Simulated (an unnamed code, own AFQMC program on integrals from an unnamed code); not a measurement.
# GeH− (singlet): AFQMC on the coupled-cluster ladder at distance Ge1–H2 = 3.026 Å, aug-cc-pVDZ

Aim: compute GeH− (singlet) with auxiliary-field quantum Monte Carlo on the same integrals as coupled cluster, and set the energies side by side.

Method: aug-cc-pVDZ, frozen cores; program: unnamed code, Gaussian basis, and an in-house AFQMC program on its integrals; all values are calculated.

Plan: Full CI; CCSD(T) on RHF; PBE (unrestricted); Full CI; CCSDT(Q) on RHF; r2SCAN (unrestricted); CCSDTQ on RHF; PBE0 (unrestricted); B3LYP (unrestricted); wB97M-V (unrestricted); B2PLYP (unrestricted); Phaseless AFQMC, CISD trial on RHF; Phaseless AFQMC, single-determinant trial on RHF; UHF; CCSD(T) on UHF; Full CI in the symmetry of the determinant; CCSDT(Q) on UHF; CCSDTQ on UHF; Phaseless AFQMC, CISD trial on UHF; Phaseless AFQMC, CISD trial on UHF; Phaseless AFQMC, single-determinant trial on UHF.

10 further runs of the same task are left out: 10 that didn't finish.

**1. The geometry**

The geometry derives from a PBE0/def2-TZVPD stationary point (not a proven minimum). One bond is set to the value named and the two fragments are kept rigid. No spin-orbit coupling is included. The filled d shell of Ge may be among the frozen orbitals whatever the setting's name suggests; the logs give the count.

2 atoms, charge -1, spin multiplicity 1.

Atoms are counted from 1 here; the program's logs count them from 0.

No contacts short enough for the rule that draws bonds.

Coordinates:

```xyz
2
GeH
Ge    0.0000    0.0000    0.0000
H     0.0000    0.0000    3.0260
```

**2. Full CI**

The input, in.yaml:

```yaml
crystal:
  periodic: [false, false, false]
  atoms:
    - {symbol: Ge, position_ang: [0.000000, 0.000000, 0.000000]}
    - {symbol: H, position_ang: [0.000000, 0.000000, 3.026000]}
basis:
  gaussian: {orbitals: aug-cc-pVDZ}
total_charge: -1
correlation: {method: fci, electrons: outside_noble_gas}
```

Launch:

```sh
dft run in.yaml --threads 1 --pin off --events-out ev --progress --plain --max-ram 16896MiB --backend cuda --devices 0, --max-vram 18GiB
```

The log of the run, cut to the lines that bear on the results:

```text
Functional definition: HF
  name "HF"
  cite "Fock, Z. Phys. 61, 126 (1930) doi:10.1007/BF01340294"
  parent pbe
[...]
793 factors; integrals over basis functions are off by at most 1.4e-7 eV
[...]
mean field -56484.35178804 eV, -2075.7616417416 hartree, gradient 2.0e-6 eV, S^2 0.000000; 8 other end points of the search recorded, 0 dependent functions left out; unrestricted orbitals would lower it
determinant -56484.35178804 eV, -2075.7616417416 hartree, with singles and doubles -56487.66904991 eV, -2075.8835488670 hartree
determinant -56482.56584681 eV, -2075.6960096119 hartree, with singles and doubles -56485.70510513 eV, -2075.8113752274 hartree
unrestricted determinant -56485.75332672 eV, -2075.8131473382 hartree, S^2 1.7180
14 core orbitals not correlated: weight in the atoms' cores, before any rotation towards them, 1.000 or more for the frozen orbitals, at most 0.000 for the correlated occupied ones
reference -56484.35178804 eV, -2075.7616417416 hartree; 3, 3 occupied and 28, 28 virtual orbitals, 793 factors
state -56488.06707804 eV, -2075.8981761308 hartree
Total energy: -56488.06707804 eV, -2075.8981761308 hartree
```

Wall time 3.1 s (1 × NVIDIA H100 80GB HBM3 with 1 thread of AMD EPYC 7R13 (Zen 3), shared host); peak host memory 1.5 GiB.

From the report: 5,065,957 determinants, symmetry A1.

**3. CCSD(T) on RHF**

in.yaml, as its differences from that of step 2:

```diff
@@ -8,2 +8,3 @@
 total_charge: -1
-correlation: {method: fci, electrons: outside_noble_gas}
+magnetization: {spin_polarized: false}
+correlation: {method: ccsd_t, electrons: outside_noble_gas, hamiltonian_folder: ham}
```

Launched as before.

The log of the run, cut to the lines that bear on the results:

```text
Functional definition: HF
  name "HF"
  cite "Fock, Z. Phys. 61, 126 (1930) doi:10.1007/BF01340294"
  parent pbe
[...]
493 factors; integrals over basis functions are off by at most 7.5e-4 eV
[...]
mean field -56484.35178618 eV, -2075.7616416734 hartree, gradient 1.9e-6 eV, S^2 0.000000; 6 other end points of the search recorded, 0 dependent functions left out; unrestricted orbitals would lower it
[...]
reference -56484.35178618 eV, -2075.7616416734 hartree; 3, 3 occupied and 28, 28 virtual orbitals, 493 factors
second order -2.35897887 eV of doubles, -0.00000000 eV of singles
cycle   1  -3.31889473 eV  change   -1.6e-3 eV  update   1.0e-2
[...]
cycle  14  -3.34624831 eV  change    9.4e-7 eV  update   1.7e-6
perturbative correction -0.18876749 eV, -0.0069370774 hartree
Total energy: -56487.88680198 eV, -2075.8915511080 hartree
```

Run time: 4.6 s. Hardware: 1 × NVIDIA H100 80GB HBM3 with 1 thread of AMD EPYC 7R13 (Zen 3), shared host; peak host memory 1.5 GiB.

From the report: correlation -3.5350 eV; T1 0.055; largest double amplitude 0.24.

This run also writes the integrals to the folder ham.

**4. PBE (unrestricted)**

in.yaml, as its differences from that of step 3:

```diff
@@ -8,3 +8,4 @@
 total_charge: -1
-magnetization: {spin_polarized: false}
-correlation: {method: ccsd_t, electrons: outside_noble_gas, hamiltonian_folder: ham}
+magnetization: {spin_polarized: true, initial_magnetization: 0}
+hamiltonian: {xc: {name: PBE}}
+output: {orbitals: {seedname: orbitals}}
```

Launch:

```sh
dft run in.yaml --threads 1 --pin off --events-out ev --progress --plain --max-ram 5632MiB --backend cpu
```

The log of the run, cut to the lines that bear on the results:

```text
Functional definition: PBE
  name "PBE"
  cite "Perdew, Burke & Ernzerhof, Phys. Rev. Lett. 77, 3865 (1996) doi:10.1103/PhysRevLett.77.3865"
  parent pbe
[...]
503 factors; their error is unknown
[...]
mean field -56522.13520025 eV, -2077.1501565298 hartree, gradient 1.4e-6 eV, S^2 1.005044; 15 other end points of the search recorded, 0 dependent functions left out
reference -56522.13523472 eV, -2077.1501577967 hartree; 17, 17 occupied and 28, 28 virtual orbitals, 503 factors
Total energy: -56522.13523472 eV, -2077.1501577967 hartree
```

It took 5.5 s on 1 thread of AMD EPYC 7R13 (Zen 3), shared host; peak memory 1.5 GiB.

From the report: ⟨S²⟩ of the determinant 1.005 (pure singlet: 0.00). The determinant is far from a pure spin state, so its energy mixes those of several spin states (harmless only where they are near-degenerate, as at dissociation).

**5. Full CI**

The input, in.yaml:

```yaml
hamiltonian:
  integrals:
    folder: ../ham
correlation: {method: fci}
```

Launch:

```sh
dft run in.yaml --threads 1 --pin off --events-out ev --progress --plain --max-ram 16896MiB --backend cuda --devices 0, --max-vram 18GiB
```

The log of the run:

```text
Functional definition: HF
  name "HF"
  cite "Fock, Z. Phys. 61, 126 (1930) doi:10.1007/BF01340294"
  parent pbe
  exchange = exact_x
  correlation = 0
reference -56484.35178618 eV, -2075.7616416734 hartree; 3, 3 occupied and 28, 28 virtual orbitals, 493 factors
state -56488.06707748 eV, -2075.8981761102 hartree
Total energy: -56488.06707748 eV, -2075.8981761102 hartree
```

Run time: 2.6 s. Hardware: 1 × NVIDIA H100 80GB HBM3 with 1 thread of AMD EPYC 7R13 (Zen 3), shared host; peak host memory 1.5 GiB.

From the report: 5,065,957 determinants.

**6. CCSDT(Q) on RHF**

The input, in.yaml:

```yaml
crystal:
  periodic: [false, false, false]
  atoms:
    - {symbol: Ge, position_ang: [0.000000, 0.000000, 0.000000]}
    - {symbol: H, position_ang: [0.000000, 0.000000, 3.026000]}
basis:
  gaussian: {orbitals: aug-cc-pVDZ}
total_charge: -1
magnetization: {spin_polarized: false}
correlation: {method: ccsdt_q, electrons: outside_noble_gas}
```

Launched as before.

The log of the run, cut to the lines that bear on the results:

```text
Functional definition: HF
  name "HF"
  cite "Fock, Z. Phys. 61, 126 (1930) doi:10.1007/BF01340294"
  parent pbe
[...]
793 factors; integrals over basis functions are off by at most 1.4e-7 eV
[...]
mean field -56484.35178804 eV, -2075.7616417416 hartree, gradient 2.0e-6 eV, S^2 0.000000; 8 other end points of the search recorded, 0 dependent functions left out; unrestricted orbitals would lower it
[...]
reference -56484.35178804 eV, -2075.7616417416 hartree; 3, 3 occupied and 28, 28 virtual orbitals, 793 factors
second order -2.35898352 eV of doubles, -0.00000000 eV of singles
cycle   1  -2.90153281 eV  change   -5.4e-1 eV  update   1.1e-1
[...]
cycle  30  -3.67721173 eV  change   -2.3e-7 eV  update   1.2e-7
perturbative correction -0.04651666 eV, -0.0017094556 hartree
WARN: these amplitudes may be one of several solutions (largest doubles amplitude 0.68, level shift 0.00 eV)
Total energy: -56488.07551642 eV, -2075.8984862358 hartree
```

It took 5.5 s on 1 × NVIDIA H100 80GB HBM3 with 1 thread of AMD EPYC 7R13 (Zen 3), shared host; peak host memory 1.5 GiB.

From the report: correlation -3.7237 eV; T1 0.065; largest double amplitude 0.68. The report flags that the cluster equations may have other roots.

**7. r2SCAN (unrestricted)**

in.yaml, as its differences from that of step 6:

```diff
@@ -8,3 +8,3 @@
 total_charge: -1
-magnetization: {spin_polarized: false}
-correlation: {method: ccsdt_q, electrons: outside_noble_gas}
+magnetization: {spin_polarized: true, initial_magnetization: 0}
+hamiltonian: {xc: {name: r2SCAN}}
```

Launch:

```sh
dft run in.yaml --threads 1 --pin off --events-out ev --progress --plain --max-ram 5632MiB --backend cpu
```

The log of the run, cut to the lines that bear on the results:

```text
Functional definition: r2SCAN
  name "r2SCAN"
  cite "Furness, Kaplan, Ning, Perdew & Sun, J. Phys. Chem. Lett. 11, 8208 (2020) doi:10.1021/acs.jpclett.0c02405"
  cite "Furness, Kaplan, Ning, Perdew & Sun, J. Phys. Chem. Lett. 11, 9248 (2020) doi:10.1021/acs.jpclett.0c03077"
  parent r2scan
[...]
503 factors; their error is unknown
[...]
mean field -56530.33277972 eV, -2077.4514120189 hartree, gradient 2.6e-5 eV, S^2 1.276929; 14 other end points of the search recorded, 0 dependent functions left out
reference -56530.33283213 eV, -2077.4514139451 hartree; 17, 17 occupied and 28, 28 virtual orbitals, 503 factors
Total energy: -56530.33283213 eV, -2077.4514139451 hartree
```

It took 14 s on 1 thread of AMD EPYC 7R13 (Zen 3), shared host; peak memory 1.5 GiB.

From the report: ⟨S²⟩ of the determinant 1.277 (pure singlet: 0.00). The determinant is far from a pure spin state, so its energy mixes those of several spin states (harmless only where they are near-degenerate, as at dissociation).

**8. CCSDTQ on RHF**

in.yaml, as its differences from that of step 7:

```diff
@@ -8,3 +8,3 @@
 total_charge: -1
-magnetization: {spin_polarized: true, initial_magnetization: 0}
-hamiltonian: {xc: {name: r2SCAN}}
+magnetization: {spin_polarized: false}
+correlation: {method: ccsdtq, electrons: outside_noble_gas}
```

Launch:

```sh
dft run in.yaml --threads 1 --pin off --events-out ev --progress --plain --max-ram 16896MiB --backend cuda --devices 0, --max-vram 18GiB
```

The log of the run, cut to the lines that bear on the results:

```text
Functional definition: HF
  name "HF"
  cite "Fock, Z. Phys. 61, 126 (1930) doi:10.1007/BF01340294"
  parent pbe
[...]
793 factors; integrals over basis functions are off by at most 1.4e-7 eV
[...]
mean field -56484.35178804 eV, -2075.7616417416 hartree, gradient 2.0e-6 eV, S^2 0.000000; 8 other end points of the search recorded, 0 dependent functions left out; unrestricted orbitals would lower it
[...]
reference -56484.35178804 eV, -2075.7616417416 hartree; 3, 3 occupied and 28, 28 virtual orbitals, 793 factors
second order -2.35898352 eV of doubles, -0.00000000 eV of singles
cycle   1  -2.90153281 eV  change   -5.4e-1 eV  update   1.1e-1
[...]
cycle  35  -3.71208386 eV  change    2.7e-7 eV  update   2.3e-7
WARN: these amplitudes may be one of several solutions (largest doubles amplitude 0.76, level shift 0.00 eV)
Total energy: -56488.06387189 eV, -2075.8980583072 hartree
```

It took 7.5 s on 1 × NVIDIA H100 80GB HBM3 with 1 thread of AMD EPYC 7R13 (Zen 3), shared host; peak host memory 1.5 GiB.

From the report: correlation -3.7121 eV; T1 0.065; largest double amplitude 0.76. The report flags that the cluster equations may have other roots.

**9. PBE0 (unrestricted)**

in.yaml, as its differences from that of step 8:

```diff
@@ -8,3 +8,4 @@
 total_charge: -1
-magnetization: {spin_polarized: false}
-correlation: {method: ccsdtq, electrons: outside_noble_gas}
+magnetization: {spin_polarized: true, initial_magnetization: 0}
+hamiltonian: {xc: {name: PBE0}}
+output: {orbitals: {seedname: orbitals}}
```

Launch:

```sh
dft run in.yaml --threads 1 --pin off --events-out ev --progress --plain --max-ram 5632MiB --backend cpu
```

The log of the run, cut to the lines that bear on the results:

```text
Functional definition: PBE0
  name "PBE0"
  cite "Adamo & Barone, J. Chem. Phys. 110, 6158 (1999) doi:10.1063/1.478522"
  cite "Perdew, Burke & Ernzerhof, Phys. Rev. Lett. 77, 3865 (1996) doi:10.1103/PhysRevLett.77.3865"
  parent pbe
[...]
493 factors; integrals over basis functions are off by at most 7.5e-4 eV
[...]
mean field -56523.39057891 eV, -2077.1962908446 hartree, gradient 2.4e-6 eV, S^2 1.109913; 13 other end points of the search recorded, 0 dependent functions left out
reference -56523.39060618 eV, -2077.1962918468 hartree; 17, 17 occupied and 28, 28 virtual orbitals, 493 factors
Total energy: -56523.39060618 eV, -2077.1962918468 hartree
```

Wall time 6 s (1 thread of AMD EPYC 7R13 (Zen 3), shared host); peak memory 1.5 GiB.

From the report: ⟨S²⟩ of the determinant 1.110 (pure singlet: 0.00). The determinant is far from a pure spin state, so its energy mixes those of several spin states (harmless only where they are near-degenerate, as at dissociation).

**10. B3LYP (unrestricted)**

in.yaml, as its differences from that of step 9:

```diff
@@ -9,3 +9,2 @@
 magnetization: {spin_polarized: true, initial_magnetization: 0}
-hamiltonian: {xc: {name: PBE0}}
-output: {orbitals: {seedname: orbitals}}
+hamiltonian: {xc: {name: B3LYP}}
```

Launched as before.

The log of the run, cut to the lines that bear on the results:

```text
Functional definition: B3LYP
  name "B3LYP"
  cite "Stephens, Devlin, Chabalowski & Frisch, J. Phys. Chem. 98, 11623 (1994) doi:10.1021/j100096a001"
  cite "Becke, Phys. Rev. A 38, 3098 (1988) doi:10.1103/PhysRevA.38.3098"
  cite "Lee, Yang & Parr, Phys. Rev. B 37, 785 (1988) doi:10.1103/PhysRevB.37.785"
  cite "Vosko, Wilk & Nusair, Can. J. Phys. 58, 1200 (1980) doi:10.1139/p80-159"
[...]
493 factors; integrals over basis functions are off by at most 7.5e-4 eV
[...]
mean field -56532.16222181 eV, -2077.5186427756 hartree, gradient 4.5e-6 eV, S^2 1.030248; 14 other end points of the search recorded, 0 dependent functions left out
reference -56532.16239659 eV, -2077.5186491986 hartree; 17, 17 occupied and 28, 28 virtual orbitals, 493 factors
Total energy: -56532.16239659 eV, -2077.5186491986 hartree
```

It took 8.5 s on 1 thread of AMD EPYC 7R13 (Zen 3), shared host; peak memory 1.5 GiB.

From the report: ⟨S²⟩ of the determinant 1.030 (pure singlet: 0.00). The determinant is far from a pure spin state, so its energy mixes those of several spin states (harmless only where they are near-degenerate, as at dissociation).

(Continued in part 2 of 3.)
